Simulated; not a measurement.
# TiBe2: what a guessed cell relaxes into

Where does this trial cell of TiBe2 go when cell and atoms are let free?

Computed with an electronic-structure code (DFT PBE, scalar-relativistic, plane waves, PAW, unless a step's input says otherwise).

## 1. The system as given

It takes space group Fm-3m (No. 225, cubic). Conventional cell: a = 4.532 Å, b = 4.532 Å, c = 4.532 Å, α = 90.00°, β = 90.00°, γ = 90.00°. Ti (site symmetry m-3m) has 8 Be at 1.96 Å in its first shell of neighbours. Be (site symmetry -43m) has 4 Ti at 1.96 Å in its first shell of neighbours.

Structure file:

```
Ti Be
1.0
     0.00000    2.26622    2.26622
     2.26622    0.00000    2.26622
     2.26622    2.26622    0.00000
Ti Be
1 2
Direct
  0.00000 0.00000 0.00000
  0.25000 0.25000 0.25000
  0.75000 0.75000 0.75000
```

A structure generator made this guess: species swapped into a database cell of NbH2 (Fm-3m, No. 225), with Ti on the Nb sites and Be on the H sites. Its size is a rough estimate.

## 2. The guess as it stands, on a coarse mesh

File input.yaml:

```yaml
crystal:
  lattice:
    - [0.0, 2.26622433, 2.26622433]
    - [2.26622433, 0.0, 2.26622433]
    - [2.26622433, 2.26622433, 0.0]
  atoms:
    - { symbol: Ti, position: [0.0, 0.0, 0.0] }
    - { symbol: Be, position: [0.25, 0.25, 0.25] }
    - { symbol: Be, position: [0.75, 0.75, 0.75] }
basis:
  ecutwfc: 420
kpoints:
  mp_grid: { grid: [6, 6, 6] }
hamiltonian:
  xc: pbe
scf:
  occupations: { method: gaussian, width: 0.1 }
  lower_state_search: "off"
output:
  forces: true
  stress: true
  eigenvalues: true
```

The run is started by

```bash
> dft run input.yaml --threads 1 --pin off --max-ram 2560MiB --backend cpu --events-out ev --progress --plain --runs-dir out
```

Standard output, shortened:

```text
Warning: RAYON_NUM_THREADS=1 ignored (pool sized by the plan → 1); use --threads N
[...]
Pseudopotentials: kind: paw
Pseudopotential: Ti, paw, valence charge 12, recommended cutoff 420 eV (normal), Ti.paw
Pseudopotential: Be, paw, valence charge 2, recommended cutoff 420 eV (normal), Be.paw
Functional definition: PBE
[...]
Crystal: 3 atoms, lattice volume = 23.278 Å³
Basis set: ecut = 420 eV, 459 PW (Γ), exchange–correlation on 48×48×48 points (8 copies of the dense FFT grid, shifted against one another)
Bands: 12, of which v1, the nominal top of the filled ones, is band 8 counted from 1 (7 counted from 0)
Symmetry: 48 space group operations
Space group: Fm-3m (ITA 225), of the structure as read, at distance tolerance 2.9e-5 Å
k-points: 16 of 216
[...]
SCF iter   1: F=—  HF=-2677.759407 eV  |F-HF|=—  |Δ(HF+E_count)|=         —  Δρ=6.96e-3  dr2=6.59e-3  ethr=1.77e-3  ⟨swp⟩=5.5  Hψ=1119  notcnv=0
[...]
SCF iter   6: F=-2677.758643 eV  HF=-2677.758643 eV  |F-HF|=1.91e-11  |Δ(HF+E_count)|=   2.49e-8  Δρ=7.72e-7  dr2=7.66e-11  ethr=5.19e-10  ⟨swp⟩=2.4  Hψ=711  notcnv=0
[...]
SCF converged after 6 iterations
Free energy (F): -2677.758643 eV
[...]
E sigma→0 (E₀):  -2677.751933 eV
Entropy (-TS):   -0.013420 eV (-4.473 meV/atom)
Fermi energy:    14.766169 eV
[...]
--- Forces (eV/Å), atoms counted from 1 ---
  atom   1  Ti    -0.00000000     0.00000000     0.00000000
  atom   2  Be     0.00000000    -0.00000000     0.00000000
  atom   3  Be    -0.00000000     0.00000000     0.00000000
[...]
--- Stress (GPa, compression-positive) ---
      127.336172       0.000000      -0.000000
       -0.000000     127.336172      -0.000000
       -0.000000      -0.000000     127.336172
  P = ⅓ Tr σ = 127.3362 GPa (1273.362 kbar)
--- Band table (eV; the first three rows and the last of 16) ---
  k-point 0: bands = ["-40.2620", "-16.6722", "-16.6722", "-16.6722", "6.3501", "12.1234", "12.1234", "12.1234", "16.8749", "16.8749", "25.1570", "25.1570"]
[...]
```

Wall time 1.2 s (1 thread of Arm Neoverse N1, shared host); peak memory 0.26 GiB.

The probe gives pressure 127.3 GPa, largest force 0.00 eV/Å, gap on this mesh none (metal). A guess like this is first relaxed loosely on the coarse mesh.

## 3. Rough relaxation on the coarse mesh

Changes to input.yaml since step 2:

```diff
@@ -22 +22,6 @@
   eigenvalues: true
+relax:
+  adjacent_minimum: "off"
+  f_tol: 0.04
+  max_steps: 70
+  cell: { stress_tol: 0.4 }
```

The run is started by

```bash
> dft run input.yaml --threads 1 --pin off --max-ram 2560MiB --backend cpu --events-out ev --progress --plain --runs-dir out
```

Standard output:

```text
Warning: RAYON_NUM_THREADS=1 ignored (pool sized by the plan → 1); use --threads N
Engine: dft, aarch64-unknown-linux-gnu
[... 4 set-up lines as earlier in the session ...]
  parameter kappa = 0.804
  parameter beta = 0.06672455060314922
  exchange = pbe_x(kappa = kappa, mu = beta*pi^2/3)
  correlation = pbe_c(beta = beta)
Crystal: 3 atoms, lattice volume = 23.278 Å³
Basis set: ecut = 420 eV, 459 PW (Γ), exchange–correlation on 48×48×48 points (8 copies of the dense FFT grid, shifted against one another)
Bands: 12, of which v1, the nominal top of the filled ones, is band 8 counted from 1 (7 counted from 0)
[... 2 set-up lines as earlier in the session ...]
k-points: 16 of 216
Non-local potential: Ti, projectors of the file, l = 0: 3, l = 1: 2, l = 2: 3, l = 3: 1
Non-local potential: Be, projectors of the file, l = 0: 2, l = 1: 2, l = 2: 1
PAW form: soft (Blöchl's): semilocal exchange-correlation on the pseudo side does not see the compensation charge
PAW one-centre angular grid: Ti, 590 points (default); XC on 64 Gauss nodes
PAW one-centre angular grid: Be, 110 points (default); XC on 64 Gauss nodes
Initial density: superposition of atomic densities (neutral atoms: chi_scale 0, normalization atom), corrected by the library's trained network
Initial wavefunctions: pseudopotential atomic-orbital guess
Functional: x = pbe(κ = 0.804, μ = 0.2195149727645171), c = pbe(β = 0.06672455060314922)
SCF iter   1: F=—  HF=-2677.759409 eV  |F-HF|=—  |Δ(HF+E_count)|=         —  Δρ=6.97e-3  dr2=6.59e-3  ethr=1.77e-3  ⟨swp⟩=5.5  Hψ=1119  notcnv=0
preconditioner: auto → none  [insulator: Δε(μ)=0.104 eV  Ē_g=6.379 eV  σ=0.100 eV  W_gap=0.50  n_scr=8 (ndim 8)  ℏωp=21.8 eV  f_vac=0.000  D(μ)=2.73/eV (n_scr^D=50)  ε∞_Penn≈12.6]
SCF iter   2: F=—  HF=-2677.758793 eV  |F-HF|=—  |Δ(HF+E_count)|=   6.16e-4  Δρ=3.35e-3  dr2=1.29e-3  ethr=4.12e-5  ⟨swp⟩=1.1  Hψ=321  notcnv=0
SCF iter   3: F=—  HF=-2677.758641 eV  |F-HF|=—  |Δ(HF+E_count)|=   1.53e-4  Δρ=4.28e-4  dr2=2.53e-5  ethr=8.08e-6  ⟨swp⟩=2.4  Hψ=325  notcnv=0
SCF iter   4: F=—  HF=-2677.758643 eV  |F-HF|=—  |Δ(HF+E_count)|=   2.12e-6  Δρ=9.49e-5  dr2=7.08e-7  ethr=1.58e-7  ⟨swp⟩=3.0  Hψ=325  notcnv=0
iter 5 did not close the SCF: its close was put off for the readings that it lacked (scf_convergence_deferred on its scf_iter line)
SCF iter   5: F=-2677.758643 eV  HF=-2677.758643 eV  |F-HF|=6.99e-8  |Δ(HF+E_count)|=   2.07e-7  Δρ=1.85e-5  dr2=7.10e-8  ethr=4.43e-9  ⟨swp⟩=2.4  Hψ=309  notcnv=0
SCF iter   6: F=-2677.758643 eV  HF=-2677.758643 eV  |F-HF|=9.09e-13  |Δ(HF+E_count)|=   2.07e-8  Δρ=6.68e-7  dr2=4.69e-11  ethr=4.44e-10  ⟨swp⟩=2.4  Hψ=704  notcnv=0
SCF 1 converged in 6 iterations: F = -2677.758643 eV  dr2 = 4.69e-11
relax step   1: F+E_penalty+E_count = -2677.75864281 eV  Δ(F+E_penalty+E_count) = +0.000e0 eV  max|allowed force component| = 5.397e-18 eV/Å  Δτ_max = 0.0000 Å  P = +127.336 GPa  Ω = 23.278 Å³  (6 SCF iters, dr2 threshold 1.00e-7 eV, accepted)
Crystal: 3 atoms, lattice volume = 26.851 Å³
Basis set: ecut = 420 eV, 531 PW (Γ), exchange–correlation on 48×48×48 points (8 copies of the dense FFT grid, shifted against one another)
Initial density: handed on by an earlier stage of this run
Initial wavefunctions: those handed on with the density
iter 1 solved again at ethr=1.36e-4 eV; its pass at ethr=3.10e-3 eV (dr2=2.18e-2 eV) is discarded
SCF iter   1: F=—  HF=-2679.983086 eV  |F-HF|=—  |Δ(HF+E_count)|=         —  Δρ=1.02e-2  dr2=2.20e-2  ethr=1.36e-4  ⟨swp⟩=1.0  Hψ=1361  notcnv=0
preconditioner: auto → none  [insulator: Δε(μ)=0.171 eV  Ē_g=5.746 eV  σ=0.100 eV  W_gap=0.67  n_scr=8 (ndim 8)  ℏωp=20.3 eV  f_vac=0.000  D(μ)=2.77/eV (n_scr^D=26)  ε∞_Penn≈13.4]
SCF iter   2: F=—  HF=-2679.984175 eV  |F-HF|=—  |Δ(HF+E_count)|=   1.09e-3  Δρ=4.83e-3  dr2=4.62e-3  ethr=1.36e-4  ⟨swp⟩=2.0  Hψ=231  notcnv=0
SCF iter   3: F=—  HF=-2679.984936 eV  |F-HF|=—  |Δ(HF+E_count)|=   7.60e-4  Δρ=2.35e-4  dr2=1.01e-5  ethr=2.89e-5  ⟨swp⟩=2.7  Hψ=293  notcnv=0
SCF iter   4: F=—  HF=-2679.984991 eV  |F-HF|=—  |Δ(HF+E_count)|=   5.54e-5  Δρ=3.48e-5  dr2=2.27e-7  ethr=6.30e-8  ⟨swp⟩=2.5  Hψ=302  notcnv=0
iter 5 did not close the SCF: its close was put off for the readings that it lacked (scf_convergence_deferred on its scf_iter line)
SCF iter   5: F=-2679.984991 eV  HF=-2679.984991 eV  |F-HF|=7.01e-9  |Δ(HF+E_count)|=   6.01e-8  Δρ=6.41e-6  dr2=9.62e-9  ethr=1.42e-9  ⟨swp⟩=2.1  Hψ=272  notcnv=0
SCF iter   6: F=-2679.984991 eV  HF=-2679.984991 eV  |F-HF|=2.05e-11  |Δ(HF+E_count)|=   1.09e-9  Δρ=6.52e-7  dr2=5.22e-11  ethr=6.01e-11  ⟨swp⟩=1.8  Hψ=574  notcnv=0
SCF 2 converged in 6 iterations: F = -2679.984991 eV  dr2 = 5.22e-11
relax step   2: F+E_penalty+E_count = -2679.98499086 eV  Δ(F+E_penalty+E_count) = -2.226e0 eV  max|allowed force component| = 5.513e-17 eV/Å  Δτ_max = 0.0000 Å  P = +76.519 GPa  Ω = 26.851 Å³  energy of the carried Pulay correction = -1.036e-3 eV  (6 SCF iters, dr2 threshold 3.00e-7 eV, accepted)
Crystal: 3 atoms, lattice volume = 30.772 Å³
Basis set: ecut = 420 eV, 609 PW (Γ), exchange–correlation on 48×48×48 points (8 copies of the dense FFT grid, shifted against one another)
iter 1 solved again at ethr=1.12e-4 eV; its pass at ethr=3.10e-3 eV (dr2=1.80e-2 eV) is discarded
SCF iter   1: F=—  HF=-2681.400774 eV  |F-HF|=—  |Δ(HF+E_count)|=         —  Δρ=8.06e-3  dr2=1.84e-2  ethr=1.12e-4  ⟨swp⟩=1.0  Hψ=1361  notcnv=0
preconditioner: auto → none  [insulator: Δε(μ)=0.192 eV  Ē_g=5.160 eV  σ=0.100 eV  W_gap=0.67  n_scr=8 (ndim 8)  ℏωp=18.9 eV  f_vac=0.000  D(μ)=2.68/eV (n_scr^D=26)  ε∞_Penn≈14.5]
SCF iter   2: F=—  HF=-2681.399933 eV  |F-HF|=—  |Δ(HF+E_count)|=   8.41e-4  Δρ=3.81e-3  dr2=3.66e-3  ethr=1.12e-4  ⟨swp⟩=1.0  Hψ=192  notcnv=0
SCF iter   3: F=—  HF=-2681.400083 eV  |F-HF|=—  |Δ(HF+E_count)|=   1.51e-4  Δρ=2.66e-4  dr2=1.30e-5  ethr=2.29e-5  ⟨swp⟩=2.2  Hψ=252  notcnv=0
SCF iter   4: F=—  HF=-2681.400134 eV  |F-HF|=—  |Δ(HF+E_count)|=   5.02e-5  Δρ=4.26e-5  dr2=2.86e-7  ethr=8.16e-8  ⟨swp⟩=2.6  Hψ=297  notcnv=0
iter 5 did not close the SCF: its close was put off for the readings that it lacked (scf_convergence_deferred on its scf_iter line)
SCF iter   5: F=-2681.400134 eV  HF=-2681.400134 eV  |F-HF|=1.62e-9  |Δ(HF+E_count)|=   2.39e-7  Δρ=4.26e-6  dr2=3.15e-9  ethr=1.79e-9  ⟨swp⟩=2.4  Hψ=309  notcnv=0
SCF iter   6: F=-2681.400134 eV  HF=-2681.400134 eV  |F-HF|=4.31e-10  |Δ(HF+E_count)|=  1.64e-11  Δρ=1.43e-6  dr2=3.85e-10  ethr=1.97e-11  ⟨swp⟩=1.2  Hψ=576  notcnv=0
SCF 3 converged in 6 iterations: F = -2681.400134 eV  dr2 = 3.85e-10
relax step   3: F+E_penalty+E_count = -2681.40013382 eV  Δ(F+E_penalty+E_count) = -1.415e0 eV  max|allowed force component| = 4.626e-17 eV/Å  Δτ_max = 0.0000 Å  P = +41.886 GPa  Ω = 30.772 Å³  energy of the carried Pulay correction = -2.016e-3 eV  (6 SCF iters, dr2 threshold 3.00e-7 eV, accepted)
[... 12 lines left out ...]
relax step   4: F+E_penalty+E_count = -2682.18615564 eV  Δ(F+E_penalty+E_count) = -7.860e-1 eV  max|allowed force component| = 2.005e-17 eV/Å  Δτ_max = 0.0000 Å  P = +17.181 GPa  Ω = 35.172 Å³  energy of the carried Pulay correction = -2.963e-3 eV  (6 SCF iters, dr2 threshold 3.00e-7 eV, accepted)
[... 11 lines left out ...]
relax step   5: F+E_penalty+E_count = -2682.40680478 eV  Δ(F+E_penalty+E_count) = -2.206e-1 eV  max|allowed force component| = 1.426e-17 eV/Å  Δτ_max = 0.0000 Å  P = +1.830 GPa  Ω = 39.044 Å³  energy of the carried Pulay correction = -3.689e-3 eV  (6 SCF iters, dr2 threshold 3.00e-7 eV, accepted)
[... 12 lines left out ...]
relax step   6: F+E_penalty+E_count = -2682.40974869 eV  Δ(F+E_penalty+E_count) = -2.944e-3 eV  max|allowed force component| = 1.446e-17 eV/Å  Δτ_max = 0.0000 Å  P = +0.052 GPa  Ω = 39.563 Å³  energy of the carried Pulay correction = -3.780e-3 eV  (6 SCF iters, dr2 threshold 3.00e-7 eV, accepted)
[... 11 lines left out ...]
relax step   7: F+E_penalty+E_count = -2682.58489772 eV  Δ(F+E_penalty+E_count) = -1.751e-1 eV  max|allowed force component| = 2.082e-17 eV/Å  Δτ_max = 0.0000 Å  P = +6.072 GPa  Ω = 39.563 Å³  stress off target by 6.07e0 GPa  SCF on the basis re-selected at this cell (its energy is not comparable with the rows above)  (6 SCF iters)
[... 13 lines left out ...]
relax step   8: F+E_penalty+E_count = -2682.62986483 eV  Δ(F+E_penalty+E_count) = -4.497e-2 eV  max|allowed force component| = 2.814e-17 eV/Å  Δτ_max = 0.0000 Å  P = +2.009 GPa  Ω = 41.386 Å³  energy of the carried Pulay correction = -2.688e-4 eV  (6 SCF iters, dr2 threshold 3.00e-7 eV, accepted)
[... 11 lines left out ...]
relax step   9: F+E_penalty+E_count = -2682.63609516 eV  Δ(F+E_penalty+E_count) = -6.230e-3 eV  max|allowed force component| = 3.624e-17 eV/Å  Δτ_max = 0.0000 Å  P = -0.011 GPa  Ω = 42.443 Å³  energy of the carried Pulay correction = -5.053e-4 eV  (6 SCF iters, dr2 threshold 3.00e-7 eV, accepted)
iter 1 solved again at ethr=8.84e-8 eV; its pass at ethr=3.10e-3 eV (dr2=1.42e-5 eV) is discarded
SCF iter   1: F=—  HF=-2682.636381 eV  |F-HF|=—  |Δ(HF+E_count)|=         —  Δρ=2.30e-4  dr2=5.71e-7  ethr=8.84e-8  ⟨swp⟩=2.6  Hψ=1551  notcnv=0
preconditioner: auto → Kerker (q_TF=auto, 2.319 Å⁻¹)  [metal: Δε(μ)=0.064 eV  Ē_g=4.009 eV  σ=0.100 eV  W_gap=0.32  n_scr=14 (ndim 8)  ℏωp=16.1 eV  f_vac=0.000  D(μ)=3.48/eV (n_scr^D=50)]
SCF iter   2: F=—  HF=-2682.636465 eV  |F-HF|=—  |Δ(HF+E_count)|=   8.45e-5  Δρ=1.17e-4  dr2=1.53e-7  ethr=3.57e-9  ⟨swp⟩=1.4  Hψ=198  notcnv=0
iter 3 did not close the SCF: its close was put off for the readings that it lacked (scf_convergence_deferred on its scf_iter line)
SCF iter   3: F=-2682.636494 eV  HF=-2682.636494 eV  |F-HF|=4.89e-10  |Δ(HF+E_count)|=   2.90e-5  Δρ=1.24e-6  dr2=3.78e-10  ethr=9.54e-10  ⟨swp⟩=2.2  Hψ=242  notcnv=0
iter 4 did not close the SCF: its close was put off for the readings that it lacked (scf_convergence_deferred on its scf_iter line)
SCF iter   4: F=-2682.636494 eV  HF=-2682.636494 eV  |F-HF|=6.64e-11  |Δ(HF+E_count)|=  4.41e-10  Δρ=4.14e-7  dr2=8.13e-11  ethr=2.36e-12  ⟨swp⟩=2.8  Hψ=309  notcnv=0
iter 5 did not close the SCF: its close was put off for the readings that it lacked (scf_convergence_deferred on its scf_iter line)
SCF iter   5: F=-2682.636494 eV  HF=-2682.636494 eV  |F-HF|=1.82e-12  |Δ(HF+E_count)|=  7.28e-11  Δρ=1.44e-7  dr2=1.74e-11  ethr=1.00e-12  ⟨swp⟩=1.0  Hψ=192  notcnv=0
SCF iter   6: F=-2682.636494 eV  HF=-2682.636494 eV  |F-HF|=2.27e-12  |Δ(HF+E_count)|=  4.09e-12  Δρ=7.79e-8  dr2=4.39e-12  ethr=1.00e-12  ⟨swp⟩=1.1  Hψ=456  notcnv=0
SCF 10 converged in 6 iterations: F = -2682.636494 eV  dr2 = 4.39e-12
relax step  10: F+E_penalty+E_count = -2682.63649428 eV  Δ(F+E_penalty+E_count) = -3.991e-4 eV  max|allowed force component| = 3.392e-17 eV/Å  Δτ_max = 0.0000 Å  P = -0.020 GPa  Ω = 42.443 Å³  stress off target by 2.03e-2 GPa  SCF on the basis re-selected at this cell (its energy is not comparable with the rows above)  (6 SCF iters)
basis re-selected at this cell: Δ(F+E_penalty+E_count) = -3.991e-4 eV, ΔP = -0.009 GPa vs the last step (what re-selecting the basis moved, of the pressure what is left beyond the Pulay correction that the steps carried, after the strain that the cell walked since its last selection, with what the two solves' SCF thresholds leave and, on support functions, any second-order correction that the steps lacked; it is no measure of the basis error at this ecutwfc). This SCF's stress stands 2.03e-2 GPa from its target on what of the cell is left free (relax.cell.stress_tol is 4.00e-1 GPa) and its largest allowed force component is 3.39e-17 eV/Å (relax.f_tol is 4.00e-2 eV/Å): within both
SCF converged after 6 iterations
Free energy (F): -2682.636494 eV
Harris-Foulkes:  -2682.636494 eV  (|F-HF|=2.27e-12)
Internal energy: -2682.619101 eV  (E = F + TS)
E sigma→0 (E₀):  -2682.627798 eV
Entropy (-TS):   -0.017393 eV (-5.798 meV/atom)
Fermi energy:    7.064558 eV
--- Per-component energies (eV) ---
  E_band       = -213.146366
  E_kinetic    = 308.152442
  E_local      = -1176.567272  (includes V_loc(G=0)·N_el)
  E_nonlocal   = 19.952874
  E_hartree    = 484.756845
  E_xc         = -133.791994
  E_vxc        = -159.320531  (∫ρ·V_xc dr)
  E_paw        = -1167.528925  (= ΣΔE_a)
  E_vpaw       = -174.877756  (= ΣTr[D̂ρ^β])
  E_aug_tail   = 0.000110  (compensation charges beyond the density's cutoff)
  E_ewald      = -1017.593180
  E_smearing   = -0.017393  (= −TS)
  E_closure    = 0.000000  (closes the sum)
  Σ components = -2682.636494   (vs F -2682.636494, Δ=0.00e0)
--- Forces (eV/Å), atoms counted from 1 ---
  atom   1  Ti    -0.00000000     0.00000000     0.00000000
  atom   2  Be    -0.00000000     0.00000000     0.00000000
  atom   3  Be     0.00000000    -0.00000000    -0.00000000
  max |Σ_I F_I| component: 4.63e-18 eV/Å
--- Stress (GPa, compression-positive) ---
       -0.020281      -0.000000      -0.000000
       -0.000000      -0.020281      -0.000000
       -0.000000      -0.000000      -0.020281
  P = ⅓ Tr σ = -0.0203 GPa (-0.203 kbar)
--- Band table (eV; the first three rows and the last of 16) ---
  k-point 0: bands = ["-49.3638", "-25.6497", "-25.6497", "-25.6497", "0.1974", "5.8541", "5.8541", "5.8541", "8.4729", "8.4729", "14.0240", "14.7276"]
  k-point 1: bands = ["-49.3632", "-25.6590", "-25.6513", "-25.6513", "0.5771", "5.5668", "6.0409", "6.0409", "8.3225", "8.3225", "12.0938", "13.4947"]
  k-point 2: bands = ["-49.3620", "-25.6774", "-25.6547", "-25.6547", "1.6459", "4.7327", "6.3522", "6.3522", "8.3690", "8.3690", "9.5736", "11.7113"]
  k-point 15: bands = ["-49.3607", "-25.6794", "-25.6703", "-25.6659", "4.3459", "4.6917", "4.9973", "6.0109", "7.9543", "8.3670", "8.4060", "9.1348"]
--- Relaxed structure (8 steps of the walk, 8 accepted, 2 SCFs on fresh bases) ---
  F+E_penalty+E_count = -2682.63649428 eV   max|allowed force component| = 3.392e-17 eV/Å   (the final SCF, on the basis selected at the relaxed cell)
  cell:  # Å, volume = 42.4431 Å³
    - [1.5286119351520729e-33, 2.7685922012066015, 2.7685922012066015]
    - [2.7685922012066015, -1.3757507741652053e-33, 2.7685922012066015]
    - [2.7685922012066015, 2.7685922012066015, -2.5476860164477963e-35]
  atoms:
    - { symbol: Ti, position: [-7.896792071361765e-34, 8.357151332640838e-34, 1.2847058947142197e-34] }
    - { symbol: Be, position: [0.24999999999999997, 0.24999999999999997, 0.24999999999999997] }
    - { symbol: Be, position: [0.7499999999999999, 0.7499999999999999, 0.7499999999999999] }
```

It took 13 s on 1 thread of Arm Neoverse N1, shared host; peak memory 0.29 GiB.

Relaxation path:

| step | energy from step 1 (eV/cell) | largest force component (eV/Å) | pressure (GPa) | volume (Å³) |
| --- | --- | --- | --- | --- |
| 1 | 0.0000 | 0.0000 | 127.34 | 23.28 |
| 2 | -2.2263 | 0.0000 | 76.52 | 26.85 |
| 3 | -3.6415 | 0.0000 | 41.89 | 30.77 |
| 4 | -4.4275 | 0.0000 | 17.18 | 35.17 |
| 5 | -4.6482 | 0.0000 | 1.83 | 39.04 |
| 6 | -4.6511 | 0.0000 | 0.05 | 39.56 |
| 7 | -4.8263 | 0.0000 | 6.07 | 39.56 |
| 8 | -4.8712 | 0.0000 | 2.01 | 41.39 |
| 9 | -4.8775 | 0.0000 | -0.01 | 42.44 |
| 10 | -4.8779 | 0.0000 | -0.02 | 42.44 |

Step 1 is the start. Steps 7, 10 each repeat the geometry before them on a plane-wave basis chosen anew, so the energy can jump there without any move.

Lengths and angles in the start's conventional setting:

|  | before | after | change |
| --- | --- | --- | --- |
| a (Å) | 4.532 | 5.537 | +22.2 % |
| b (Å) | 4.532 | 5.537 | +22.2 % |
| c (Å) | 4.532 | 5.537 | +22.2 % |
| volume (Å³/atom) | 7.76 | 14.15 | +82.3 % |
| shortest distance (Å) | 1.963 | 2.398 | +22.2 % |
| space group (0.01 Å) | Fm-3m | Fm-3m | same |

The run keeps the 48 symmetry operations of the start, so it could not have lowered the symmetry.

(Part 1 of 2 ends here.)
